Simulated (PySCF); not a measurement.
# From one method to the next for PdH5⁻ (triplet)

What do other methods print for PdH5⁻ (triplet)?

Method: each script names its method and basis; program: PySCF 2.14.0.

4 further runs of the same task are left out: 4 that didn't finish. Runs told in other sessions of the task aren't counted.

### 1 Starting geometry

PdH5⁻ (triplet): 6 atoms, charge -1, spin multiplicity 3.

Bond lengths: Pd1–H2 1.590 Å, Pd1–H3 1.803 Å, Pd1–H4 1.639 Å, Pd1–H5 1.859 Å, Pd1–H6 1.639 Å, H3–H5 0.824 Å. Angles: H2–Pd1–H3 179.1°, H2–Pd1–H4 92.6°, H2–Pd1–H5 153.2°, H2–Pd1–H6 92.6°, H3–Pd1–H4 87.9°, H3–Pd1–H5 25.9°, H3–Pd1–H6 88.0°, H4–Pd1–H5 105.3°, H4–Pd1–H6 95.0°, H5–Pd1–H6 105.2°, Pd1–H3–H5 80.9°, Pd1–H5–H3 73.2°.

### 2 Base script

input.py reads:

```python
from pyscf import gto, dft

mol = gto.M(
    atom='Pd -0.0049 0.0071 0.0217; H 0.2327 -0.4072 1.5383; H -0.2861 0.5007 -1.6894; H 1.5695 -0.2289 -0.3677; H -0.6787 1.1173 -1.309; H -0.4828 -1.5045 -0.3952',
    basis='ano-rcc-vdzp',
    charge=-1,
    spin=2,
    verbose=4,
)
mf = dft.UKS(mol, xc='x3lyp')
mf = mf.sfx2c1e()
mf.kernel()
mf.analyze()
print('orbital energies (hartree):', [e[max(0, n-3):n+3].round(4) for e, n in zip(mf.mo_energy, mol.nelec)])
```

The run is started by

```bash
OMP_NUM_THREADS=1 python input.py
```

Output:

```text
PySCF version 2.14.0

[INPUT] verbose = 4
[INPUT] num. atoms = 6
[INPUT] num. electrons = 52
[INPUT] charge = -1
[INPUT] spin (= nelec alpha-beta = 2S) = 2
[INPUT] symmetry False subgroup None
[INPUT] Mole.unit = angstrom
[INPUT] Symbol           X                Y                Z      unit          X                Y                Z       unit  Magmom
[INPUT]  1 Pd    -0.004900000000   0.007100000000   0.021700000000 AA   -0.009259658010   0.013417055484   0.041007056903 Bohr   0.0
[INPUT]  2 H      0.232700000000  -0.407200000000   1.538300000000 AA    0.439739269186  -0.769496477923   2.906965697418 Bohr   0.0
[INPUT]  3 H     -0.286100000000   0.500700000000  -1.689400000000 AA   -0.540650644238   0.946185870570  -3.192503314840 Bohr   0.0
[INPUT]  4 H      1.569500000000  -0.228900000000  -0.367700000000 AA    2.965925152505  -0.432558309913  -0.694852296003 Bohr   0.0
[INPUT]  5 H     -0.678700000000   1.117300000000  -1.309000000000 AA   -1.282557120742   2.111390998977  -2.473651497056 Bohr   0.0
[INPUT]  6 H     -0.482800000000  -1.504500000000  -0.395200000000 AA   -0.912359772940  -2.843092954408  -0.746819764428 Bohr   0.0

nuclear repulsion = 74.0547503315814
number of shells = 14
number of NR pGTOs = 282
number of NR cGTOs = 68
basis = ano-rcc-vdzp
ecp = {}

******** <class 'pyscf.x2c.sfx2c1e.sfX2C1eUKS'> ********
method = sfX2C1eUKS
initial guess = minao
damping factor = 0
level_shift factor = 0
DIIS = <class 'pyscf.scf.diis.CDIIS'>
diis_start_cycle = 1
diis_space = 8
diis_damp = 0
SCF conv_tol = 1e-09
SCF conv_tol_grad = None
SCF max_cycles = 50
direct_scf = True
direct_scf_tol = 1e-13
number electrons alpha = 27  beta = 25
XC library pyscf.dft.libxc version 7.0.0
    S. Lehtola, C. Steigemann, M. J.T. Oliveira, and M. A.L. Marques.,  SoftwareX 7, 1–5 (2018)
XC functionals = x3lyp
    X. Xu and W. A. Goddard.,  Proc. Natl. Acad. Sci. U. S. A. 101, 2673 (2004)
radial grids:
    Treutler-Ahlrichs [JCP 102, 346 (1995); DOI:10.1063/1.469408] (M4) radial grids

becke partition: Becke, JCP 88, 2547 (1988); DOI:10.1063/1.454033
pruning grids: <function nwchem_prune>
grids dens level: 3
symmetrized grids: False
atomic radii adjust function: <function treutler_atomic_radii_adjust>
small_rho_cutoff = 0

******** <class 'pyscf.x2c.sfx2c1e.SpinFreeX2CHelper'> ********
approx = 1e
xuncontract = 1
Set gradient conv threshold to 3.16228e-05
tot grids = 71216
init E= -5047.90126220326
[... the frontier-level lines of each cycle are left out ...]

cycle= 1 E= -5047.57722776801  delta_E= 0.324  |g|=  1.3  |ddm|= 3.29
cycle= 2 E= -5046.16237246834  delta_E= 1.41  |g|= 2.42  |ddm|= 3.21
cycle= 3 E= -5048.09567138405  delta_E= -1.93  |g|= 0.0652  |ddm|=  2.2
cycle= 4 E= -5048.09643320435  delta_E= -0.000762  |g|= 0.069  |ddm|= 0.232
cycle= 5 E= -5048.09830923615  delta_E= -0.00188  |g|= 0.00402  |ddm|= 0.111
cycle= 6 E= -5048.09831602835  delta_E= -6.79e-06  |g|= 0.00286  |ddm|= 0.0104
cycle= 7 E= -5048.09831884942  delta_E= -2.82e-06  |g|= 0.00105  |ddm|= 0.0038
cycle= 8 E= -5048.09831936116  delta_E= -5.12e-07  |g|= 0.000322  |ddm|= 0.00379
cycle= 9 E= -5048.09831941236  delta_E= -5.12e-08  |g|= 4.05e-05  |ddm|= 0.000676
cycle= 10 E= -5048.09831941477  delta_E= -2.41e-09  |g|= 1.76e-05  |ddm|= 0.000291
cycle= 11 E= -5048.09831941503  delta_E= -2.67e-10  |g|= 1.24e-05  |ddm|= 6.2e-05
Extra cycle  E= -5048.098319415  delta_E= 3.55e-11  |g|= 1.87e-05  |ddm|= 6.65e-05
converged SCF energy = -5048.098319415  <S^2> = 2.0041207  2S+1 = 3.0027459
**** SCF Summaries ****
Total Energy =                       -5048.098319414997604
Nuclear Repulsion Energy =              74.054750331581445
One-electron Energy =                -7116.209201602066969
Two-electron Energy =                 1994.056131855487820
Two-electron Coulomb Energy =         2141.193992708790120
DFT Exchange-Correlation Energy =     -147.137860853302300
**** MO energy ****
                             alpha | beta                alpha | beta
MO #1   energy= -889.352614398609  | -889.352147939901  occ= 1 | 1
MO #2   energy= -130.522456775092  | -130.51828143128   occ= 1 | 1
MO #3   energy= -117.037177063127  | -117.034084693226  occ= 1 | 1
MO #4   energy= -117.036459204739  | -117.032652263609  occ= 1 | 1
MO #5   energy= -117.036448985     | -117.032111600267  occ= 1 | 1
MO #6   energy= -23.7728587092548  | -23.7701759852522  occ= 1 | 1
MO #7   energy= -19.3079812558589  | -19.3051643584621  occ= 1 | 1
MO #8   energy= -19.3061448478778  | -19.3030589895259  occ= 1 | 1
MO #9   energy= -19.3056029365986  | -19.3021377965423  occ= 1 | 1
MO #10  energy= -12.1905989878974  | -12.1854386083425  occ= 1 | 1
MO #11  energy= -12.1897188689469  | -12.1848545381259  occ= 1 | 1
MO #12  energy= -12.1877231693424  | -12.1842425622824  occ= 1 | 1
MO #13  energy= -12.1871851027698  | -12.1825103280087  occ= 1 | 1
MO #14  energy= -12.1861705896803  | -12.1804927036246  occ= 1 | 1
MO #15  energy= -3.2359676699222   | -3.21570578265704  occ= 1 | 1
MO #16  energy= -1.9427119301657   | -1.92356377966444  occ= 1 | 1
MO #17  energy= -1.93560735970585  | -1.91222290579778  occ= 1 | 1
MO #18  energy= -1.93460045847494  | -1.9101720568526   occ= 1 | 1
MO #19  energy= -0.335781010645903 | -0.325985915904163 occ= 1 | 1
MO #20  energy= -0.174561093673236 | -0.137630400602307 occ= 1 | 1
MO #21  energy= -0.168963107495632 | -0.12957494152037  occ= 1 | 1
MO #22  energy= -0.140575875041493 | -0.11015241033045  occ= 1 | 1
MO #23  energy= -0.104461733050957 | -0.0943889117549981 occ= 1 | 1
MO #24  energy= -0.10010129254521  | -0.08755473138695  occ= 1 | 1
MO #25  energy= -0.094846049285132 | -0.0827462814048734 occ= 1 | 1
MO #26  energy= 0.0182163545352045 | 0.10519790855767   occ= 1 | 0
MO #27  energy= 0.029575405973068  | 0.117194166844016  occ= 1 | 0
MO #28  energy= 0.131502609060232  | 0.138709015508468  occ= 0 | 0
MO #29  energy= 0.208904266690535  | 0.225086982701666  occ= 0 | 0
MO #30  energy= 0.282083564331826  | 0.302352757029657  occ= 0 | 0
MO #31  energy= 0.303440364807475  | 0.307382186384     occ= 0 | 0
MO #32  energy= 0.439947237570687  | 0.459234636483905  occ= 0 | 0
MO #33  energy= 0.441447468679111  | 0.459589138678345  occ= 0 | 0
MO #34  energy= 0.47991811347188   | 0.517219869307958  occ= 0 | 0
MO #35  energy= 0.568556823000572  | 0.578475536964102  occ= 0 | 0
MO #36  energy= 0.624522379872865  | 0.647383723708717  occ= 0 | 0
MO #37  energy= 0.660398483110854  | 0.674155619469768  occ= 0 | 0
MO #38  energy= 0.676418481114885  | 0.699191001134094  occ= 0 | 0
MO #39  energy= 0.762527882958673  | 0.782393119799344  occ= 0 | 0
MO #40  energy= 0.815341097885373  | 0.825937726448572  occ= 0 | 0
MO #41  energy= 0.932506280274506  | 0.949643065948172  occ= 0 | 0
MO #42  energy= 0.950714942041801  | 0.970599501304786  occ= 0 | 0
MO #43  energy= 1.08895986047451   | 1.11374612215485   occ= 0 | 0
MO #44  energy= 1.12057900389386   | 1.15597628366302   occ= 0 | 0
MO #45  energy= 1.15186184218555   | 1.16976620049887   occ= 0 | 0
MO #46  energy= 1.30249084356964   | 1.32045336608487   occ= 0 | 0
MO #47  energy= 1.32657216836957   | 1.35877885560006   occ= 0 | 0
MO #48  energy= 1.43467656205343   | 1.45406073774035   occ= 0 | 0
MO #49  energy= 1.48185129790558   | 1.50046841574112   occ= 0 | 0
MO #50  energy= 1.5384169518166    | 1.56125046184048   occ= 0 | 0
MO #51  energy= 1.62924673949911   | 1.64514384679279   occ= 0 | 0
MO #52  energy= 1.64356935467673   | 1.66478396008606   occ= 0 | 0
MO #53  energy= 1.64606718417736   | 1.66522547707489   occ= 0 | 0
MO #54  energy= 1.80328889621175   | 1.81181478441144   occ= 0 | 0
MO #55  energy= 1.83950366480745   | 1.86275576505164   occ= 0 | 0
MO #56  energy= 1.86062125499918   | 1.88206097918872   occ= 0 | 0
MO #57  energy= 1.96972530518378   | 1.98605340383185   occ= 0 | 0
MO #58  energy= 2.0271024208076    | 2.04127843756421   occ= 0 | 0
MO #59  energy= 2.04947038059983   | 2.06699517375523   occ= 0 | 0
MO #60  energy= 2.20534168941349   | 2.22802816579644   occ= 0 | 0
MO #61  energy= 2.22630549461406   | 2.24552152117525   occ= 0 | 0
MO #62  energy= 2.38981435671961   | 2.41840215876376   occ= 0 | 0
MO #63  energy= 2.48651479996839   | 2.50317287734648   occ= 0 | 0
MO #64  energy= 2.76865586341685   | 2.7825307359978    occ= 0 | 0
MO #65  energy= 3.00491254160672   | 3.01322187349039   occ= 0 | 0
MO #66  energy= 3.51624913079685   | 3.52944523125118   occ= 0 | 0
MO #67  energy= 3.57286310954481   | 3.58471454015895   occ= 0 | 0
MO #68  energy= 3.68148875106565   | 3.69187074009007   occ= 0 | 0

To work with the spin densities directly, `use mulliken_meta_spin()` only printing them here.

 ** Mulliken spin pop alpha/beta on meta-lowdin orthogonal AOs **
 ** Mulliken Spin Density (per AO)  **
spin_pop of  0 Pd 1s       -0.00000
spin_pop of  0 Pd 2s       -0.00000
spin_pop of  0 Pd 3s       -0.00000
spin_pop of  0 Pd 4s        0.00001
spin_pop of  0 Pd 5s        0.02970
spin_pop of  0 Pd 6s        0.00106
spin_pop of  0 Pd 2px      -0.00000
spin_pop of  0 Pd 2py      -0.00000
spin_pop of  0 Pd 2pz      -0.00000
spin_pop of  0 Pd 3px       0.00000
spin_pop of  0 Pd 3py       0.00000
spin_pop of  0 Pd 3pz       0.00000
spin_pop of  0 Pd 4px       0.00003
spin_pop of  0 Pd 4py       0.00002
spin_pop of  0 Pd 4pz       0.00000
spin_pop of  0 Pd 5px       0.02626
spin_pop of  0 Pd 5py       0.02792
spin_pop of  0 Pd 5pz       0.01329
spin_pop of  0 Pd 6px       0.00875
spin_pop of  0 Pd 6py       0.01027
spin_pop of  0 Pd 6pz       0.00503
spin_pop of  0 Pd 3dxy      0.00000
spin_pop of  0 Pd 3dyz      0.00000
spin_pop of  0 Pd 3dz^2     0.00000
spin_pop of  0 Pd 3dxz      0.00000
spin_pop of  0 Pd 3dx2-y2    0.00000
spin_pop of  0 Pd 4dxy      0.06313
spin_pop of  0 Pd 4dyz      0.09787
spin_pop of  0 Pd 4dz^2     0.08748
spin_pop of  0 Pd 4dxz      0.06655
spin_pop of  0 Pd 4dx2-y2    0.19938
spin_pop of  0 Pd 5dxy      0.00041
spin_pop of  0 Pd 5dyz      0.00155
spin_pop of  0 Pd 5dz^2     0.00434
spin_pop of  0 Pd 5dxz      0.00056
spin_pop of  0 Pd 5dx2-y2    0.00175
spin_pop of  0 Pd 4f-3      0.00001
spin_pop of  0 Pd 4f-2      0.00001
spin_pop of  0 Pd 4f-1     -0.00001
spin_pop of  0 Pd 4f+0      0.00009
spin_pop of  0 Pd 4f+1      0.00000
spin_pop of  0 Pd 4f+2      0.00004
spin_pop of  0 Pd 4f+3      0.00001
spin_pop of  1 H 1s        0.19089
spin_pop of  1 H 2s        0.05497
spin_pop of  1 H 2px       0.00365
spin_pop of  1 H 2py       0.00443
spin_pop of  1 H 2pz      -0.00135
spin_pop of  2 H 1s        0.00092
spin_pop of  2 H 2s       -0.00074
spin_pop of  2 H 2px       0.00254
spin_pop of  2 H 2py       0.00146
spin_pop of  2 H 2pz       0.00014
spin_pop of  3 H 1s        0.40601
spin_pop of  3 H 2s        0.04549
spin_pop of  3 H 2px      -0.00111
spin_pop of  3 H 2py       0.00267
spin_pop of  3 H 2pz       0.00166
spin_pop of  4 H 1s        0.13043
spin_pop of  4 H 2s        0.05145
spin_pop of  4 H 2px       0.00234
spin_pop of  4 H 2py       0.00162
spin_pop of  4 H 2pz       0.00149
spin_pop of  5 H 1s        0.40674
spin_pop of  5 H 2s        0.04553
spin_pop of  5 H 2px       0.00224
spin_pop of  5 H 2py      -0.00064
spin_pop of  5 H 2pz       0.00162
 ** Mulliken Spin Density (per atom)  **
spin density of  0 Pd =      0.64552
spin density of  1 H =      0.25259
spin density of  2 H =      0.00433
spin density of  3 H =      0.45473
spin density of  4 H =      0.18733
spin density of  5 H =      0.45550
 ** Mulliken pop alpha/beta on meta-lowdin orthogonal AOs **
 ** Mulliken pop       alpha | beta **
pop of  0 Pd 1s        1.00000 | 1.00000
pop of  0 Pd 2s        1.00000 | 1.00000
pop of  0 Pd 3s        1.00000 | 1.00000
pop of  0 Pd 4s        0.99994 | 0.99993
pop of  0 Pd 5s        0.04405 | 0.01435
pop of  0 Pd 6s        0.00939 | 0.00833
pop of  0 Pd 2px       1.00000 | 1.00000
pop of  0 Pd 2py       1.00000 | 1.00000
pop of  0 Pd 2pz       1.00000 | 1.00000
pop of  0 Pd 3px       0.99999 | 0.99998
pop of  0 Pd 3py       0.99998 | 0.99998
pop of  0 Pd 3pz       0.99998 | 0.99998
pop of  0 Pd 4px       0.99982 | 0.99979
pop of  0 Pd 4py       0.99982 | 0.99980
pop of  0 Pd 4pz       0.99980 | 0.99980
pop of  0 Pd 5px       0.02897 | 0.00271
pop of  0 Pd 5py       0.02957 | 0.00165
pop of  0 Pd 5pz       0.01653 | 0.00324
pop of  0 Pd 6px       0.00898 | 0.00023
pop of  0 Pd 6py       0.01059 | 0.00032
pop of  0 Pd 6pz       0.00555 | 0.00053
pop of  0 Pd 3dxy      0.99999 | 0.99999
pop of  0 Pd 3dyz      0.99999 | 0.99999
pop of  0 Pd 3dz^2     0.99999 | 0.99999
pop of  0 Pd 3dxz      0.99999 | 0.99999
pop of  0 Pd 3dx2-y2    0.99999 | 0.99999
pop of  0 Pd 4dxy      0.98972 | 0.92659
pop of  0 Pd 4dyz      0.97628 | 0.87841
pop of  0 Pd 4dz^2     0.88537 | 0.79789
pop of  0 Pd 4dxz      0.98930 | 0.92275
pop of  0 Pd 4dx2-y2    0.97341 | 0.77403
pop of  0 Pd 5dxy      0.00065 | 0.00024
pop of  0 Pd 5dyz      0.00209 | 0.00054
pop of  0 Pd 5dz^2     0.00526 | 0.00092
pop of  0 Pd 5dxz      0.00080 | 0.00024
pop of  0 Pd 5dx2-y2    0.00227 | 0.00052
pop of  0 Pd 4f-3      0.00002 | 0.00001
pop of  0 Pd 4f-2      0.00010 | 0.00009
pop of  0 Pd 4f-1      0.00008 | 0.00009
pop of  0 Pd 4f+0      0.00013 | 0.00004
pop of  0 Pd 4f+1      0.00006 | 0.00006
pop of  0 Pd 4f+2      0.00013 | 0.00009
pop of  0 Pd 4f+3      0.00008 | 0.00007
pop of  1 H 1s        0.81807 | 0.62717
pop of  1 H 2s        0.06806 | 0.01309
pop of  1 H 2px       0.00386 | 0.00021
pop of  1 H 2py       0.00476 | 0.00033
pop of  1 H 2pz       0.00348 | 0.00483
pop of  2 H 1s        0.51402 | 0.51310
pop of  2 H 2s        0.00420 | 0.00494
pop of  2 H 2px       0.00329 | 0.00075
pop of  2 H 2py       0.00248 | 0.00102
pop of  2 H 2pz       0.00346 | 0.00332
pop of  3 H 1s        0.90026 | 0.49425
pop of  3 H 2s        0.05155 | 0.00606
pop of  3 H 2px       0.00283 | 0.00394
pop of  3 H 2py       0.00295 | 0.00028
pop of  3 H 2pz       0.00241 | 0.00075
pop of  4 H 1s        0.61077 | 0.48034
pop of  4 H 2s        0.05424 | 0.00279
pop of  4 H 2px       0.00329 | 0.00095
pop of  4 H 2py       0.00344 | 0.00182
pop of  4 H 2pz       0.00340 | 0.00191
pop of  5 H 1s        0.90075 | 0.49400
pop of  5 H 2s        0.05159 | 0.00606
pop of  5 H 2px       0.00276 | 0.00051
pop of  5 H 2py       0.00302 | 0.00366
pop of  5 H 2pz       0.00241 | 0.00079
In total            27.00000 | 25.00000
 ** Mulliken atomic charges   ( Nelec_alpha | Nelec_beta ) **
charge of  0Pd =      0.68819  (    22.97867     22.33314 )
charge of  1H =     -0.54386  (     0.89822      0.64563 )
charge of  2H =     -0.05058  (     0.52745      0.52312 )
charge of  3H =     -0.46526  (     0.96000      0.50527 )
charge of  4H =     -0.16295  (     0.67514      0.48781 )
charge of  5H =     -0.46554  (     0.96052      0.50502 )
Dipole moment(X, Y, Z, Debye): -1.24909,  2.04592, -1.36060
orbital energies (hartree): [array([-0.0948,  0.0182,  0.0296,  0.1315,  0.2089,  0.2821]), array([-0.0944, -0.0876, -0.0827,  0.1052,  0.1172,  0.1387])]
```

It took 31 s on 1 thread of Arm Neoverse N1, shared host; peak memory 0.33 GiB.

In short: E(SCF) = -5048.098319 Eh, 11 cycles, ⟨S²⟩ = 2.004.

The dipole of an ion depends on the origin. No search for the lowest state was made; open d or f shells can end in a higher solution. The triplet is typed in the script; nothing here shows that it is the ground state.

### 3 SCF alone

Variant 1 changes step after the SCF: analyze → none.

Edit input.py of step 2 so:

```diff
@@ -12,3 +12,3 @@
 mf.kernel()
-mf.analyze()
+mf.dip_moment()
 print('orbital energies (hartree):', [e[max(0, n-3):n+3].round(4) for e, n in zip(mf.mo_energy, mol.nelec)])
```

The run is started by

```bash
OMP_NUM_THREADS=1 python input.py
```

Output:

```text
PySCF version 2.14.0

[INPUT] verbose = 4
[INPUT] num. atoms = 6
[INPUT] num. electrons = 52
[INPUT] charge = -1
[INPUT] spin (= nelec alpha-beta = 2S) = 2
[INPUT] symmetry False subgroup None
[INPUT] Mole.unit = angstrom
[INPUT] Symbol           X                Y                Z      unit          X                Y                Z       unit  Magmom
[INPUT]  1 Pd    -0.004900000000   0.007100000000   0.021700000000 AA   -0.009259658010   0.013417055484   0.041007056903 Bohr   0.0
[INPUT]  2 H      0.232700000000  -0.407200000000   1.538300000000 AA    0.439739269186  -0.769496477923   2.906965697418 Bohr   0.0
[INPUT]  3 H     -0.286100000000   0.500700000000  -1.689400000000 AA   -0.540650644238   0.946185870570  -3.192503314840 Bohr   0.0
[INPUT]  4 H      1.569500000000  -0.228900000000  -0.367700000000 AA    2.965925152505  -0.432558309913  -0.694852296003 Bohr   0.0
[INPUT]  5 H     -0.678700000000   1.117300000000  -1.309000000000 AA   -1.282557120742   2.111390998977  -2.473651497056 Bohr   0.0
[INPUT]  6 H     -0.482800000000  -1.504500000000  -0.395200000000 AA   -0.912359772940  -2.843092954408  -0.746819764428 Bohr   0.0

nuclear repulsion = 74.0547503315814
number of shells = 14
number of NR pGTOs = 282
number of NR cGTOs = 68
basis = ano-rcc-vdzp
ecp = {}

******** <class 'pyscf.x2c.sfx2c1e.sfX2C1eUKS'> ********
method = sfX2C1eUKS
initial guess = minao
damping factor = 0
level_shift factor = 0
DIIS = <class 'pyscf.scf.diis.CDIIS'>
diis_start_cycle = 1
diis_space = 8
diis_damp = 0
SCF conv_tol = 1e-09
SCF conv_tol_grad = None
SCF max_cycles = 50
direct_scf = True
direct_scf_tol = 1e-13
number electrons alpha = 27  beta = 25
XC library pyscf.dft.libxc version 7.0.0
    S. Lehtola, C. Steigemann, M. J.T. Oliveira, and M. A.L. Marques.,  SoftwareX 7, 1–5 (2018)
XC functionals = x3lyp
    X. Xu and W. A. Goddard.,  Proc. Natl. Acad. Sci. U. S. A. 101, 2673 (2004)
radial grids:
    Treutler-Ahlrichs [JCP 102, 346 (1995); DOI:10.1063/1.469408] (M4) radial grids

becke partition: Becke, JCP 88, 2547 (1988); DOI:10.1063/1.454033
pruning grids: <function nwchem_prune>
grids dens level: 3
symmetrized grids: False
atomic radii adjust function: <function treutler_atomic_radii_adjust>
small_rho_cutoff = 0

******** <class 'pyscf.x2c.sfx2c1e.SpinFreeX2CHelper'> ********
approx = 1e
xuncontract = 1
Set gradient conv threshold to 3.16228e-05
tot grids = 71216
init E= -5047.90126220326
[... the frontier-level lines of each cycle are left out ...]

cycle= 1 E= -5047.57722776801  delta_E= 0.324  |g|=  1.3  |ddm|= 3.29
cycle= 2 E= -5046.16237246834  delta_E= 1.41  |g|= 2.42  |ddm|= 3.21
cycle= 3 E= -5048.09567138405  delta_E= -1.93  |g|= 0.0652  |ddm|=  2.2
cycle= 4 E= -5048.09643320435  delta_E= -0.000762  |g|= 0.069  |ddm|= 0.232
cycle= 5 E= -5048.09830923615  delta_E= -0.00188  |g|= 0.00402  |ddm|= 0.111
cycle= 6 E= -5048.09831602835  delta_E= -6.79e-06  |g|= 0.00286  |ddm|= 0.0104
cycle= 7 E= -5048.09831884942  delta_E= -2.82e-06  |g|= 0.00105  |ddm|= 0.0038
cycle= 8 E= -5048.09831936116  delta_E= -5.12e-07  |g|= 0.000322  |ddm|= 0.00379
cycle= 9 E= -5048.09831941236  delta_E= -5.12e-08  |g|= 4.05e-05  |ddm|= 0.000676
cycle= 10 E= -5048.09831941477  delta_E= -2.41e-09  |g|= 1.76e-05  |ddm|= 0.000291
cycle= 11 E= -5048.09831941503  delta_E= -2.67e-10  |g|= 1.24e-05  |ddm|= 6.2e-05
Extra cycle  E= -5048.098319415  delta_E= 3.55e-11  |g|= 1.87e-05  |ddm|= 6.65e-05
converged SCF energy = -5048.098319415  <S^2> = 2.0041207  2S+1 = 3.0027459
Dipole moment(X, Y, Z, Debye): -1.24909,  2.04592, -1.36060
orbital energies (hartree): [array([-0.0948,  0.0182,  0.0296,  0.1315,  0.2089,  0.2821]), array([-0.0944, -0.0876, -0.0827,  0.1052,  0.1172,  0.1387])]
```

It took 30 s on 1 thread of Arm Neoverse N1, shared host.

Outcome: E(SCF) = -5048.098319 Eh (no change), 11 cycles, ⟨S²⟩ = 2.004.

[end of part 1 of 2]
